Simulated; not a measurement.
# HfN (Fm-3m): check of PAW against all-electron LAPW, by script

How well does PAW follow the all-electron answer for HfN (Fm-3m)? Aim: a check of PAW against all-electron LAPW, for HfN (Fm-3m), run from a script.

Computed with the Python package of the program. The levels of theory stand in the script.

## Step 1: The system

Symmetry: Fm-3m, No. 225, cubic system. The conventional cell has a = 4.512 Å, b = 4.512 Å, c = 4.512 Å, α = 90.00°, β = 90.00°, γ = 90.00°. Hf (site symmetry m-3m) is surrounded by 6 N at 2.26 Å. Around N (site symmetry m-3m) lie 6 Hf at 2.26 Å.

No structure file is read: the coordinates are typed or built in the script.

## Step 2: The code

Contents of paw_lapw.py:

```python
import dft as az
import numpy as np

FUNCTIONAL = "pbe"
K_DENSITY = 4.1
FILLING = "Fermi-Dirac"
SIGMA = 0.1


def count_gap(report):
    # lowest empty less highest filled band, counting bands; zero where they overlap
    return max(report.get("gap_by_band_count_ev") or 0.0, 0.0)


def main() -> None:
    structure = (
        az.Lattice.fcc(4.512)
        .space_group(225)
        .atom("Hf", (0.0, 0.0, 0.0))
        .atom("N", (0.5, 0.0, 0.0))
        .primitive()
    )

    job = (
        structure.calculation()
        .functional(FUNCTIONAL)
        .kpoints(density=K_DENSITY)
        .occupations(FILLING, width=SIGMA)
        .stress()
        .forces()
        .band_table()
    )
    variants = {
        "PAW": job.pseudopotentials("paw"),
        "LAPW": job.pseudopotentials("all_electron", lapw=True),
    }
    rows = []
    for label, variant in variants.items():
        r = variant.run(threads=1, backend="cpu").report
        levels = np.array(r["eigenvalues_ev"][0]) - r["fermi_energy_ev"]
        print(label, "levels at the first k-point near E_F:", np.round(levels[np.abs(levels) < 5], 3))
        rows.append((label, r["n_electrons"], np.trace(r["stress_gpa"]) / 3, count_gap(r)))
    lines = [",".join(["treatment", "electrons in bands", "P GPa", "gap by band count eV"])] + [",".join(f"{v:.4f}" if isinstance(v, float) else str(v) for v in row) for row in rows]
    print("\n".join(lines))
    with open("paw_lapw.csv", "w") as handle:
        handle.write("\n".join(lines) + "\n")


if __name__ == "__main__":
    main()
```

## Step 3: What the engine is handed

The engine receives this input (first run):

```yaml
crystal:
  lattice:
    bravais: fcc
    a: 4.512
  space_group: 225
  atoms:
    - { symbol: Hf, position: [0.0, 0.0, 0.0] }
    - { symbol: "N", position: [0.5, 0.0, 0.0] }
  reduce_to_primitive: true
kpoints:
  mp_grid:
    kspacing: 0.24390243902439027
hamiltonian:
  xc: pbe
  pseudopotentials:
    kind: paw
scf:
  occupations:
    method: fermi_dirac
    width: 0.1
output:
  forces: true
  stress: true
  eigenvalues: true
```

## Step 4: Launch

Started as:

```console
> python paw_lapw.py
```

Output:

```text
DeckWarning: basis.ecutwfc = 420 eV, auto-derived from the records' recommended cutoffs: set by Hf (normal level)
PAW levels at the first k-point near E_F: [-3.001 -3.001 -3.001 -0.416 -0.416 -0.416  1.746  1.917]
LAPW levels at the first k-point near E_F: [-2.997 -2.997 -2.997 -0.419 -0.419 -0.419  1.748  1.912  1.912]
treatment,electrons in bands,P GPa,gap by band count eV
PAW,31.0000,6.6651,0.0000
LAPW,51.0000,6.7289,0.0000
```

(Warnings from the package without file and line.)

It took 22 s on 1 thread of Arm Neoverse V1, shared host; peak memory 0.55 GiB.

## Step 5: Inputs of later runs

The engine's inputs for the other runs:

Run 2, against run 1:

```diff
@@ -16 +16,2 @@
-    kind: paw
+    kind: all_electron
+    lapw: {}
```

## Step 6: The runs side by side

One row for each of the 2 runs:

| run | potentials | energy (eV/atom) | pressure (GPa) | SCF cycles | CPU time (s) |
| --- | --- | --- | --- | --- | --- |
| 1 | paw | -8054.3411 | 6.67 | 6 | 1.4 |
| 2 | all_electron | -205871.8473 | 6.73 | 10 | 19 |

Energies are free energies F = E - TS of the smeared occupations. Totals hang on method, basis and potentials, so only like runs compare.

## Step 7: Summary of results

```
              quantity     value
         runs compared         2
difference in pressure  0.06 GPa
```

What this shows: PAW gives 6.665 GPa and LAPW 6.729 GPa, 0.06 GPa apart. They took 1.4 and 19.2 s of processor time. What to keep in mind:
- Spin is left out of this run.
- The computed bands are complete only to about 1.9 eV above the Fermi level.
- For a metal this k-point mesh is coarse: on a finer one energies can move by several to tens of meV an atom and pressures by half a GPa or more, differences at one mesh by less.
- At these settings the cell as given stands under about 7 GPa, so it isn't at this functional's equilibrium volume.
- Pressure is positive in compression; the treatments may keep other shells as core, so totals and counts of electrons can differ. Spin-orbit coupling is left out, though heavy elements are present.
